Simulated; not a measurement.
# C₂H₆GaNSi: single points with varied inputs

How do the results and run time of C₂H₆GaNSi respond when the settings are drawn wide?

Method: the settings change from run to run; program: unnamed code, Gaussian basis.

### 1 The geometry

The structure was relaxed beforehand with PBE0-D4 in a triple-zeta def2 set.

SMILES `C#C[SiH](N)[GaH2]`, 11 atoms, charge 0, spin multiplicity 1.

Atoms are counted from 1 here; the program's logs count them from 0.

Bond lengths: C1–C2 1.209 Å, C1–H6 1.066 Å, C2–Si3 1.842 Å, Si3–N4 1.720 Å, Si3–Ga5 2.409 Å, Si3–H7 1.486 Å, N4–H8 1.008 Å, N4–H9 1.008 Å, Ga5–H10 1.577 Å, Ga5–H11 1.572 Å. Angles: C2–C1–H6 179.2°, C1–C2–Si3 175.4°, C2–Si3–N4 115.3°, C2–Si3–Ga5 102.9°, C2–Si3–H7 105.8°, N4–Si3–Ga5 110.5°, N4–Si3–H7 107.2°, Ga5–Si3–H7 115.2°, Si3–N4–H8 119.8°, Si3–N4–H9 119.2°, H8–N4–H9 110.7°, Si3–Ga5–H10 119.8°, Si3–Ga5–H11 122.2°, H10–Ga5–H11 117.9°.

### 2 B97M-V/def2-SVPD

Set apart from the defaults: unrestricted orbitals, atoms shaken by 0.08 Å, a grid of angular degree 11.

File in.yaml:

```yaml
crystal:
  periodic: [false, false, false]
  atoms:
    - {symbol: C, position_ang: [-2.534066, 0.808721, -0.477286]}
    - {symbol: C, position_ang: [-1.366688, 0.902032, -0.179712]}
    - {symbol: Si, position_ang: [0.474932, 0.554771, 0.120481]}
    - {symbol: N, position_ang: [1.516534, 0.198958, -1.271339]}
    - {symbol: Ga, position_ang: [0.538939, -1.424866, 1.473569]}
    - {symbol: H, position_ang: [-3.483696, 0.784936, -0.571696]}
    - {symbol: H, position_ang: [1.015508, 1.809775, 0.787311]}
    - {symbol: H, position_ang: [1.560108, 1.046861, -1.920197]}
    - {symbol: H, position_ang: [1.413247, -0.549698, -1.824115]}
    - {symbol: H, position_ang: [0.700603, -2.771035, 0.742441]}
    - {symbol: H, position_ang: [0.380526, -1.257673, 3.148008]}
basis:
  gaussian: {orbitals: def2-SVPD, final_grid: {core_spheres: 5, valence_spheres: 4, degree: 11}}
magnetization: {spin_polarized: true, initial_magnetization: 0}
hamiltonian: {xc: {name: B97M-V}}
```

The run is started by

```console
$ dft run in.yaml --threads 4 --pin off --events-out ev --progress --plain --max-ram 10444MiB
```

The program printed:

```text
Functional definition: B97M-V
  name "B97M-V"
  cite "Mardirossian & Head-Gordon, J. Chem. Phys. 142, 074111 (2015) doi:10.1063/1.4907719"
  cite "Becke, J. Chem. Phys. 107, 8554 (1997) doi:10.1063/1.475007"
  cite "Vydrov & Van Voorhis, J. Chem. Phys. 133, 244103 (2010) doi:10.1063/1.3521275"
  # Of w^i u^j: cxij and so on, Table III.
  parameter cx00 = 1.000
  parameter cx01 = 1.308
  parameter cx02 = 1.901
  parameter cx10 = 0.416
  parameter cx11 = 3.070
  parameter css00 = 1.000
  parameter css02 = -1.855
  parameter css10 = -5.668
  parameter css32 = -20.497
  parameter css42 = -20.364
  parameter cos00 = 1.000
  parameter cos01 = 1.573
  parameter cos03 = -6.298
  parameter cos10 = 2.535
  parameter cos32 = -6.427
  parameter b = 6.0
  parameter c = 0.01
  gx(w, u) = cx00 + cx01*u + cx02*u^2 + (cx10 + cx11*u)*w
  gss(w, u) = css00 + css02*u^2 + css10*w + (css32*w^3 + css42*w^4)*u^2
  gos(w, u) = cos00 + cos01*u + cos03*u^3 + cos10*w + cos32*w^3*u^2
  exchange = spin_sum(e_x_unif_s*gx(b97_w, b97_u_x))
  correlation = spin_sum(e_c_pw_mod_same_spin*gss(b97_w, b97_u_same))
      + integral(e_c_pw_mod_opposite_spin*gos(b97_w_opposite, b97_u_opposite)) + vv10(b, c)
1540 factors; their error is unknown
mean field evaluation 1: about -63881.2108 eV, gradient 4.7e1 eV
mean field evaluation 2: about -63827.9873 eV, gradient 9.0e1 eV
mean field evaluation 4: about -63890.9908 eV, gradient 7.0e0 eV
mean field evaluation 8: about -63891.3193 eV, gradient 2.1e-1 eV
mean field evaluation 16: about -63891.2734 eV, gradient 1.9e-3 eV
mean field -63891.27338973 eV, -2347.9609900120 hartree, gradient 5.1e-5 eV, S^2 0.000000; 0 other end points of the search recorded, 0 dependent functions left out
reference -63891.27348174 eV, -2347.9609933933 hartree; 35, 35 occupied and 135, 135 virtual orbitals, 1540 factors
Total energy: -63891.27348174 eV, -2347.9609933933 hartree
```

Wall time 6 s (4 threads of Arm Neoverse V2, shared host).

⟨S²⟩ 0.000.

### 3 B97/aug-pcseg-2

Options: high accuracy.

File in.yaml:

```yaml
crystal:
  periodic: [false, false, false]
  atoms:
    - {symbol: C, position_ang: [-2.525135, 0.820972, -0.368818]}
    - {symbol: C, position_ang: [-1.327320, 0.762759, -0.214636]}
    - {symbol: Si, position_ang: [0.477714, 0.539540, 0.078310]}
    - {symbol: N, position_ang: [1.424923, 0.284442, -1.334728]}
    - {symbol: Ga, position_ang: [0.556132, -1.396917, 1.509306]}
    - {symbol: H, position_ang: [-3.579666, 0.886535, -0.510906]}
    - {symbol: H, position_ang: [0.945310, 1.805825, 0.699307]}
    - {symbol: H, position_ang: [1.541467, 1.031258, -2.002316]}
    - {symbol: H, position_ang: [1.381413, -0.607414, -1.801569]}
    - {symbol: H, position_ang: [0.747694, -2.830077, 0.880579]}
    - {symbol: H, position_ang: [0.357478, -1.296912, 3.065479]}
basis:
  gaussian: {orbitals: aug-pcseg-2}
hamiltonian: {xc: {name: B97}}
accuracy: high
output: {forces: true}
```

The command is unchanged.

The program printed:

```text
Functional definition: B97
  name "B97"
  cite "Becke, J. Chem. Phys. 107, 8554 (1997) doi:10.1063/1.475007"
  parameter cx = 0.1943
  parameter cx0 = 0.8094
  parameter cx1 = 0.5073
  parameter cx2 = 0.7481
  parameter css0 = 0.1737
  parameter css1 = 2.3487
  parameter css2 = -2.4868
  parameter cos0 = 0.9454
  parameter cos1 = 0.7471
  parameter cos2 = -4.5961
  exchange = spin_sum(e_x_unif_s*poly(b97_u_x, cx0, cx1, cx2)) + cx*exact_x
  correlation = spin_sum(e_c_pw_same_spin*poly(b97_u_same, css0, css1, css2))
      + integral(e_c_pw_opposite_spin*poly(b97_u_opposite, cos0, cos1, cos2))
5672 factors; integrals over basis functions are off by at most 4.7e-9 eV
mean field evaluation 1: about -63901.3904 eV, gradient 7.9e1 eV
mean field evaluation 2: about -63848.3227 eV, gradient 1.3e2 eV
mean field evaluation 4: about -63913.6772 eV, gradient 1.3e1 eV
mean field evaluation 8: about -63914.1762 eV, gradient 6.6e-1 eV
mean field evaluation 16: about -63914.3090 eV, gradient 1.9e-4 eV
mean field -63914.30901091 eV, -2348.8075334764 hartree, gradient 1.4e-8 eV, S^2 0.000000; 0 other end points of the search recorded, 0 dependent functions left out
the calculation of the forces begins
reference -63914.30901671 eV, -2348.8075336895 hartree; 35, 35 occupied and 350, 350 virtual orbitals, 5672 factors
Total energy: -63914.30901671 eV, -2348.8075336895 hartree
Atom 0 at    -2.525135     0.820972    -0.368818 Å, force    -0.369002     0.012421    -0.046428 eV/Å
Atom 1 at    -1.327320     0.762759    -0.214636 Å, force     0.183052     0.028200     0.010999 eV/Å
Atom 2 at     0.477714     0.539540     0.078310 Å, force     0.001972     0.137938     0.133441 eV/Å
Atom 3 at     1.424923     0.284442    -1.334728 Å, force     0.106517    -0.009416    -0.102647 eV/Å
Atom 4 at     0.556132    -1.396917     1.509306 Å, force     0.020164    -0.125276     0.106154 eV/Å
Atom 5 at    -3.579666     0.886535    -0.510906 Å, force     0.030050     0.000784     0.002676 eV/Å
Atom 6 at     0.945310     1.805825     0.699307 Å, force    -0.000405    -0.007554    -0.011451 eV/Å
Atom 7 at     1.541467     1.031258    -2.002316 Å, force     0.016350     0.025940    -0.061394 eV/Å
Atom 8 at     1.381413    -0.607414    -1.801569 Å, force     0.014140    -0.035157    -0.049604 eV/Å
Atom 9 at     0.747694    -2.830077     0.880579 Å, force     0.000060    -0.020167     0.001082 eV/Å
Atom 10 at     0.357478    -1.296912     3.065479 Å, force    -0.002898    -0.007715     0.017173 eV/Å
Dipole moment:    -0.038886    -0.001754    -0.265835 e Å
```

It took 1.7 min on 4 threads of Arm Neoverse V2, shared host; peak memory 5.5 GiB.

Largest force 0.372 eV/Å, dipole 1.29 D.

### 4 BHLYP/STO-3G

Options: atoms shaken by 0.15 Å, a point charge of -1.00 e beside it, D3(BJ) dispersion, the search for lower states set to light.

File in.yaml:

```yaml
crystal:
  periodic: [false, false, false]
  atoms:
    - {symbol: C, position_ang: [-2.719096, 0.800222, -0.541633]}
    - {symbol: C, position_ang: [-1.572192, 0.784540, -0.066822]}
    - {symbol: Si, position_ang: [0.562403, 0.279385, 0.222374]}
    - {symbol: N, position_ang: [1.206285, 0.263554, -1.286023]}
    - {symbol: Ga, position_ang: [0.372015, -1.547280, 1.544360]}
    - {symbol: H, position_ang: [-3.692130, 0.774670, -0.557283]}
    - {symbol: H, position_ang: [0.956266, 1.656467, 0.634708]}
    - {symbol: H, position_ang: [1.211229, 1.118718, -1.879015]}
    - {symbol: H, position_ang: [1.575927, -0.606834, -1.720143]}
    - {symbol: H, position_ang: [0.761266, -2.887606, 0.993405]}
    - {symbol: H, position_ang: [0.258035, -1.083135, 3.143499]}
basis:
  gaussian: {orbitals: STO-3G, point_charges: [{charge: -1.00, position_ang: [6.406, 0.160, 0.321]}]}
hamiltonian: {xc: {name: BHLYP}, dispersion: d3bj}
scf: {lower_state_search: light}
output: {forces: true}
```

The command is unchanged.

The program printed:

```text
Functional definition: BHLYP
  name "BHLYP"
  cite "Becke, J. Chem. Phys. 98, 1372 (1993) doi:10.1063/1.464304"
  cite "Becke, Phys. Rev. A 38, 3098 (1988) doi:10.1103/PhysRevA.38.3098"
  cite "Lee, Yang & Parr, Phys. Rev. B 37, 785 (1988) doi:10.1103/PhysRevB.37.785"
  parameter a = 0.5
  exchange = (1 - a)*b88_x + a*exact_x
  correlation = lyp_c
560 factors; integrals over basis functions are off by at most 7.5e-5 eV
mean field evaluation 1: about -62359.4855 eV, gradient 5.5e2 eV
mean field evaluation 2: about -62484.4868 eV, gradient 1.1e2 eV
mean field evaluation 4: about -61911.0448 eV, gradient 2.9e2 eV
mean field evaluation 8: about -62556.9576 eV, gradient 2.1e2 eV
mean field evaluation 16: about -63159.3088 eV, gradient 1.1e0 eV
mean field evaluation 32: about -63158.5503 eV, gradient 1.1e1 eV
mean field -63159.12867527 eV, -2321.0551680211 hartree, gradient 2.1e-5 eV, S^2 0.000000; 6 other end points of the search recorded, 0 dependent functions left out
the calculation of the forces begins
reference -63159.12883795 eV, -2321.0551739997 hartree; 35, 35 occupied and 13, 13 virtual orbitals, 560 factors
Total energy: -63159.50474235 eV, -2321.0689882316 hartree
Atom 0 at    -2.719096     0.800222    -0.541633 Å, force    10.281397    -0.054524     3.240311 eV/Å
Atom 1 at    -1.572192     0.784540    -0.066822 Å, force    -0.756946    -1.433780    -1.889837 eV/Å
Atom 2 at     0.562403     0.279385     0.222374 Å, force    -4.255243     4.206412     1.051278 eV/Å
Atom 3 at     1.206285     0.263554    -1.286023 Å, force     1.053085    -1.260973    -2.635681 eV/Å
Atom 4 at     0.372015    -1.547280     1.544360 Å, force     0.633620    -1.575642     2.467732 eV/Å
Atom 5 at    -3.692130     0.774670    -0.557283 Å, force    -6.006552     0.076285    -0.781189 eV/Å
Atom 6 at     0.956266     1.656467     0.634708 Å, force    -0.343522    -1.389802     0.588559 eV/Å
Atom 7 at     1.211229     1.118718    -1.879015 Å, force     0.326788    -1.080024     0.439985 eV/Å
Atom 8 at     1.575927    -0.606834    -1.720143 Å, force    -0.358707     1.173748    -0.132306 eV/Å
Atom 9 at     0.761266    -2.887606     0.993405 Å, force    -0.714470     2.344315     0.998585 eV/Å
Atom 10 at     0.258035    -1.083135     3.143499 Å, force     0.209754    -0.975269    -3.357401 eV/Å
Dipole moment:     0.833412    -0.327134     0.067007 e Å
```

It took 1.8 s on 4 threads of Arm Neoverse V2, shared host.

Largest force 10.780 eV/Å, dipole 4.31 D.

### 5 r2SCANh/x2c-TZVPPall

This run has charge +1, multiplicity 2.

File in.yaml:

```yaml
crystal:
  periodic: [false, false, false]
  atoms:
    - {symbol: C, position_ang: [-2.525135, 0.820972, -0.368818]}
    - {symbol: C, position_ang: [-1.327320, 0.762759, -0.214636]}
    - {symbol: Si, position_ang: [0.477714, 0.539540, 0.078310]}
    - {symbol: N, position_ang: [1.424923, 0.284442, -1.334728]}
    - {symbol: Ga, position_ang: [0.556132, -1.396917, 1.509306]}
    - {symbol: H, position_ang: [-3.579666, 0.886535, -0.510906]}
    - {symbol: H, position_ang: [0.945310, 1.805825, 0.699307]}
    - {symbol: H, position_ang: [1.541467, 1.031258, -2.002316]}
    - {symbol: H, position_ang: [1.381413, -0.607414, -1.801569]}
    - {symbol: H, position_ang: [0.747694, -2.830077, 0.880579]}
    - {symbol: H, position_ang: [0.357478, -1.296912, 3.065479]}
basis:
  gaussian: {orbitals: x2c-TZVPPall}
total_charge: 1
magnetization: {spin_polarized: true, initial_magnetization: 1}
hamiltonian: {xc: {name: r2SCANh}}
output: {forces: true}
```

The command is unchanged.

The program printed:

```text
Functional definition: r2SCANh
  name "r2SCANh"
  cite "Bursch, Neugebauer, Ehlert & Grimme, J. Chem. Phys. 156, 134105 (2022) doi:10.1063/5.0086040"
  cite "Furness, Kaplan, Ning, Perdew & Sun, J. Phys. Chem. Lett. 11, 8208 (2020) doi:10.1021/acs.jpclett.0c02405"
  cite "Furness, Kaplan, Ning, Perdew & Sun, J. Phys. Chem. Lett. 11, 9248 (2020) doi:10.1021/acs.jpclett.0c03077"
  parent r2scan
  parameter a = 0.1
  parameter k0 = 0.174
  parameter k1 = 0.065
  parameter a1 = 4.9479
  exchange = (1 - a)*r2scan_x(k0 = k0, k1 = k1, a1 = a1) + a*exact_x
  correlation = r2scan_c
1562 factors; their error is unknown
mean field evaluation 1: about -64417.0501 eV, gradient 7.0e1 eV
mean field evaluation 2: about -64180.9371 eV, gradient 1.6e2 eV
mean field evaluation 4: about -64433.8319 eV, gradient 3.1e1 eV
mean field evaluation 8: about -64440.3469 eV, gradient 2.7e0 eV
mean field evaluation 16: about -64440.4668 eV, gradient 2.4e-1 eV
mean field evaluation 32: about -64438.1367 eV, gradient 1.2e1 eV
mean field -64440.46697659 eV, -2368.1434820722 hartree, gradient 3.6e-5 eV, S^2 0.761509; 5 other end points of the search recorded, 0 dependent functions left out
the calculation of the forces begins
reference -64440.46699270 eV, -2368.1434826645 hartree; 35, 34 occupied and 232, 233 virtual orbitals, 1562 factors
Total energy: -64440.46699270 eV, -2368.1434826645 hartree
Relativity: scalar
Atom 0 at    -2.525135     0.820972    -0.368818 Å, force    -0.735360    -0.107387    -0.045831 eV/Å
Atom 1 at    -1.327320     0.762759    -0.214636 Å, force     1.551549    -0.796484     0.503147 eV/Å
Atom 2 at     0.477714     0.539540     0.078310 Å, force    -0.307908     2.216034    -1.747842 eV/Å
Atom 3 at     1.424923     0.284442    -1.334728 Å, force    -0.871778    -0.651963     0.588152 eV/Å
Atom 4 at     0.556132    -1.396917     1.509306 Å, force    -0.060588    -1.719544     1.330146 eV/Å
Atom 5 at    -3.579666     0.886535    -0.510906 Å, force    -0.055754     0.118187    -0.041007 eV/Å
Atom 6 at     0.945310     1.805825     0.699307 Å, force    -0.025461    -0.359944     0.300769 eV/Å
Atom 7 at     1.541467     1.031258    -2.002316 Å, force     0.510805     0.195706     0.133479 eV/Å
Atom 8 at     1.381413    -0.607414    -1.801569 Å, force    -0.038196    -0.016842    -0.186663 eV/Å
Atom 9 at     0.747694    -2.830077     0.880579 Å, force     0.007119     0.598632    -0.368776 eV/Å
Atom 10 at     0.357478    -1.296912     3.065479 Å, force     0.025570     0.523606    -0.465574 eV/Å
Dipole moment:    -0.247682     0.151302    -0.425919 e Å
```

It took 28 s on 4 threads of Arm Neoverse V2, shared host; peak memory 1.2 GiB.

Largest force 2.839 eV/Å, ⟨S²⟩ 0.762.

### 6 PBE0/ANO-RCC-VTZP

This run has atoms shaken by 0.08 Å, a point charge of 1.00 e beside it, D3(BJ) with three-body dispersion.

File in.yaml:

```yaml
crystal:
  periodic: [false, false, false]
  atoms:
    - {symbol: C, position_ang: [-2.460752, 0.785297, -0.435752]}
    - {symbol: C, position_ang: [-1.373204, 0.757159, -0.284248]}
    - {symbol: Si, position_ang: [0.394219, 0.625186, -0.010960]}
    - {symbol: N, position_ang: [1.553953, 0.230394, -1.359488]}
    - {symbol: Ga, position_ang: [0.568001, -1.332744, 1.517246]}
    - {symbol: H, position_ang: [-3.667175, 0.881448, -0.516915]}
    - {symbol: H, position_ang: [0.977174, 1.693612, 0.584579]}
    - {symbol: H, position_ang: [1.551135, 1.113558, -2.037292]}
    - {symbol: H, position_ang: [1.464849, -0.635446, -1.871392]}
    - {symbol: H, position_ang: [0.722396, -2.818781, 0.906260]}
    - {symbol: H, position_ang: [0.210343, -1.194011, 3.048093]}
basis:
  gaussian: {orbitals: ANO-RCC-VTZP, point_charges: [{charge: 1.00, position_ang: [4.146, -0.685, -0.554]}]}
hamiltonian: {xc: {name: PBE0}, dispersion: d3bjatm}
```

Launched as before.

The program printed:

```text
Functional definition: PBE0
  name "PBE0"
  cite "Adamo & Barone, J. Chem. Phys. 110, 6158 (1999) doi:10.1063/1.478522"
  cite "Perdew, Burke & Ernzerhof, Phys. Rev. Lett. 77, 3865 (1996) doi:10.1103/PhysRevLett.77.3865"
  parent pbe
  parameter a = 0.25
  parameter kappa = 0.804
  parameter beta = 0.06672455060314922
  exchange = (1 - a)*pbe_x(kappa = kappa, mu = beta*pi^2/3) + a*exact_x
  correlation = pbe_c(beta = beta)
1910 factors; their error is unknown
mean field evaluation 1: about -64425.7515 eV, gradient 7.9e1 eV
mean field evaluation 2: about -64406.1105 eV, gradient 1.1e2 eV
mean field evaluation 4: about -64437.9380 eV, gradient 8.2e0 eV
mean field evaluation 8: about -64438.0737 eV, gradient 4.3e-2 eV
mean field evaluation 16: about -64438.4085 eV, gradient 7.2e-5 eV
mean field -64438.40854884 eV, -2368.0678362478 hartree, gradient 7.2e-5 eV, S^2 0.000000; 0 other end points of the search recorded, 0 dependent functions left out
reference -64438.40861595 eV, -2368.0678387142 hartree; 35, 35 occupied and 216, 216 virtual orbitals, 1910 factors
Total energy: -64438.63251590 eV, -2368.0760668853 hartree
Relativity: scalar
```

It took 6 s on 4 threads of Arm Neoverse V2, shared host; peak memory 0.77 GiB.

### 7 BLYP/def2-TZVPD

Set apart from the defaults: unrestricted orbitals, a grid of angular degree 11.

File in.yaml:

```yaml
crystal:
  periodic: [false, false, false]
  atoms:
    - {symbol: C, position_ang: [-2.525135, 0.820972, -0.368818]}
    - {symbol: C, position_ang: [-1.327320, 0.762759, -0.214636]}
    - {symbol: Si, position_ang: [0.477714, 0.539540, 0.078310]}
    - {symbol: N, position_ang: [1.424923, 0.284442, -1.334728]}
    - {symbol: Ga, position_ang: [0.556132, -1.396917, 1.509306]}
    - {symbol: H, position_ang: [-3.579666, 0.886535, -0.510906]}
    - {symbol: H, position_ang: [0.945310, 1.805825, 0.699307]}
    - {symbol: H, position_ang: [1.541467, 1.031258, -2.002316]}
    - {symbol: H, position_ang: [1.381413, -0.607414, -1.801569]}
    - {symbol: H, position_ang: [0.747694, -2.830077, 0.880579]}
    - {symbol: H, position_ang: [0.357478, -1.296912, 3.065479]}
basis:
  gaussian: {orbitals: def2-TZVPD, final_grid: {core_spheres: 5, valence_spheres: 4, degree: 11}}
magnetization: {spin_polarized: true, initial_magnetization: 0}
hamiltonian: {xc: {name: BLYP}}
output: {forces: true}
```

Same command.

The program printed:

```text
Functional definition: BLYP
  name "BLYP"
  cite "Becke, Phys. Rev. A 38, 3098 (1988) doi:10.1103/PhysRevA.38.3098"
  cite "Lee, Yang & Parr, Phys. Rev. B 37, 785 (1988) doi:10.1103/PhysRevB.37.785"
  parameter beta = 0.0042
  parameter a = 0.04918
  parameter b = 0.132
  parameter c = 0.2533
  parameter d = 0.349
  exchange = b88_x(beta = beta)
  correlation = lyp_c(a = a, b = b, c = c, d = d)
1484 factors; their error is unknown
mean field evaluation 1: about -63899.5021 eV, gradient 6.9e1 eV
mean field evaluation 2: about -63805.0959 eV, gradient 1.3e2 eV
mean field evaluation 4: about -63917.5022 eV, gradient 1.2e1 eV
mean field evaluation 8: about -63918.2541 eV, gradient 4.4e-1 eV
mean field evaluation 16: about -63918.2077 eV, gradient 1.6e-3 eV
mean field -63918.20768015 eV, -2348.9508069282 hartree, gradient 2.4e-5 eV, S^2 0.000000; 0 other end points of the search recorded, 0 dependent functions left out
the calculation of the forces begins
reference -63918.20818173 eV, -2348.9508253610 hartree; 35, 35 occupied and 227, 227 virtual orbitals, 1484 factors
Total energy: -63918.20818173 eV, -2348.9508253610 hartree
Atom 0 at    -2.525135     0.820972    -0.368818 Å, force    -0.942987     0.037622    -0.131899 eV/Å
Atom 1 at    -1.327320     0.762759    -0.214636 Å, force     0.825309     0.028355     0.094832 eV/Å
Atom 2 at     0.477714     0.539540     0.078310 Å, force    -0.154627     0.059369     0.248997 eV/Å
Atom 3 at     1.424923     0.284442    -1.334728 Å, force     0.087642    -0.050232     0.210821 eV/Å
Atom 4 at     0.556132    -1.396917     1.509306 Å, force     0.050262     0.049049     0.070317 eV/Å
Atom 5 at    -3.579666     0.886535    -0.510906 Å, force    -0.128155    -0.001954     0.003021 eV/Å
Atom 6 at     0.945310     1.805825     0.699307 Å, force     0.048629     0.080154     0.063948 eV/Å
Atom 7 at     1.541467     1.031258    -2.002316 Å, force     0.160350     0.262020    -0.365719 eV/Å
Atom 8 at     1.381413    -0.607414    -1.801569 Å, force     0.058746    -0.282219    -0.296622 eV/Å
Atom 9 at     0.747694    -2.830077     0.880579 Å, force     0.005286    -0.138367    -0.040357 eV/Å
Atom 10 at     0.357478    -1.296912     3.065479 Å, force    -0.010454    -0.043795     0.142660 eV/Å
Dipole moment:    -0.034251     0.011564    -0.274428 e Å
```

Wall time 3.3 s (4 threads of Arm Neoverse V2, shared host); peak memory 0.41 GiB.

Largest force 0.953 eV/Å, dipole 1.33 D, ⟨S²⟩ 0.000.

(Part 1 of 2 ends here.)
